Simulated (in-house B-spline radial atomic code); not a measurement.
**Br: ionisation energy by several methods**

Aim: the ionisation energy of Br by several methods, each as the difference of two self-consistent energies (Br and the next ion, [Ar] 3d10 4s2 4p4).

The numbers are computed with in-house B-spline radial atomic code version 1 (Dirac-Coulomb, several functionals; spherical all-electron atom at the radial basis limit), except any that are marked as measured or tabulated.

## (1) The atom as given

```
element       : bromine (Z = 35)
charge        : 0
electrons     : 35
configuration : [Ar] 3d10 4s2 4p5
nucleus       : Fermi, rms radius 4.163 fm
```

Outer shells as boxes (Hund's rule):

[Ar] 3d10 4s2 4p5
```
[Ar] core
3d [↑↓][↑↓][↑↓][↑↓][↑↓]
4s [↑↓]
4p [↑↓][↑↓][↑ ]
```

The boxes only draw the filling; these runs are spin-restricted and spherical.

## (2) BP86, a GGA

The run's settings:

```ini
Z = 35
electrons = 35.0
configuration = [Ar] 3d10 4s2 4p5
hamiltonian = dirac
method = b88,p86
spin_polarised = False
nucleus = fermi
rms_radius = 4.1629
mass_number = 79
atomic_mass = 78.918337574
speed_of_light = 137.035999084
```

## (3) RPBE, a GGA

The settings differ from step 2 so:

```diff
@@ -4,3 +4,3 @@
 hamiltonian = dirac
-method = b88,p86
+method = rpbe,pbe
 spin_polarised = False
```

## (4) LDA (PW92)

The settings differ from step 3 so:

```diff
@@ -4,3 +4,3 @@
 hamiltonian = dirac
-method = rpbe,pbe
+method = lda,pw
 spin_polarised = False
```

## (5) LDA (VWN5)

The settings differ from step 4 so:

```diff
@@ -4,3 +4,3 @@
 hamiltonian = dirac
-method = lda,pw
+method = lda,vwn
 spin_polarised = False
```

## (6) OLYP, a GGA

The settings differ from step 5 so:

```diff
@@ -4,3 +4,3 @@
 hamiltonian = dirac
-method = lda,vwn
+method = optx,lyp
 spin_polarised = False
```

## (7) relativistic LDA

The settings differ from step 6 so:

```diff
@@ -4,3 +4,3 @@
 hamiltonian = dirac
-method = optx,lyp
+method = lda_x_rel,vwn
 spin_polarised = False
```

The tabulated ionisation energy is 11.8138 ± 6e-05 eV (measured; NIST Atomic Spectra Database). What does each method give, and which comes nearest?

The runs gave:

| method | rung | total energy (hartree) | ΔSCF (eV) | −ε highest (eV) | ΔSCF less tabulated (eV) |
| --- | --- | --- | --- | --- | --- |
| LDA (PW92) | LDA | -2603.2731 | 12.710 | 7.837 (4p3/2) | +0.897 |
| LDA (VWN5) | LDA | -2603.2873 | 12.713 | 7.839 (4p3/2) | +0.899 |
| relativistic LDA | LDA | -2600.6681 | 12.712 | 7.840 (4p3/2) | +0.898 |
| BP86 | GGA | -2607.2503 | 12.668 | 7.804 (4p3/2) | +0.854 |
| RPBE | GGA | -2606.8100 | 12.528 | 7.670 (4p3/2) | +0.714 |
| OLYP | GGA | -2607.6691 | 12.478 | 7.596 (4p3/2) | +0.665 |

Against the tabulated ionisation energy, 11.8138 ± 6e-05 eV (measured; NIST Atomic Spectra Database), the best here is OLYP (+0.665 eV) and the worst LDA (VWN5) (+0.899 eV, or 7.6 %). All methods miss on the same side by much the same amount, which points to something that they share. Open shells are averaged (over orientations, and over spins where the run is restricted), while tables refer to the lowest levels. For the semilocal functionals minus the highest level recovers only 61 to 62 % of their own ΔSCF value, a mark of self-interaction.

Members of this set that are not shown: 8 used exact exchange with fractional occupations of an open shell, which is unsound here.

**Sources of the measured values.**

NIST Atomic Spectra Database reports: ionisation energy of Br 11.8138 eV.

Run times: 6 timed runs behind this took 2.6 to 3.1 s of wall time each (median 2.7 s), on one thread (processor not recorded).
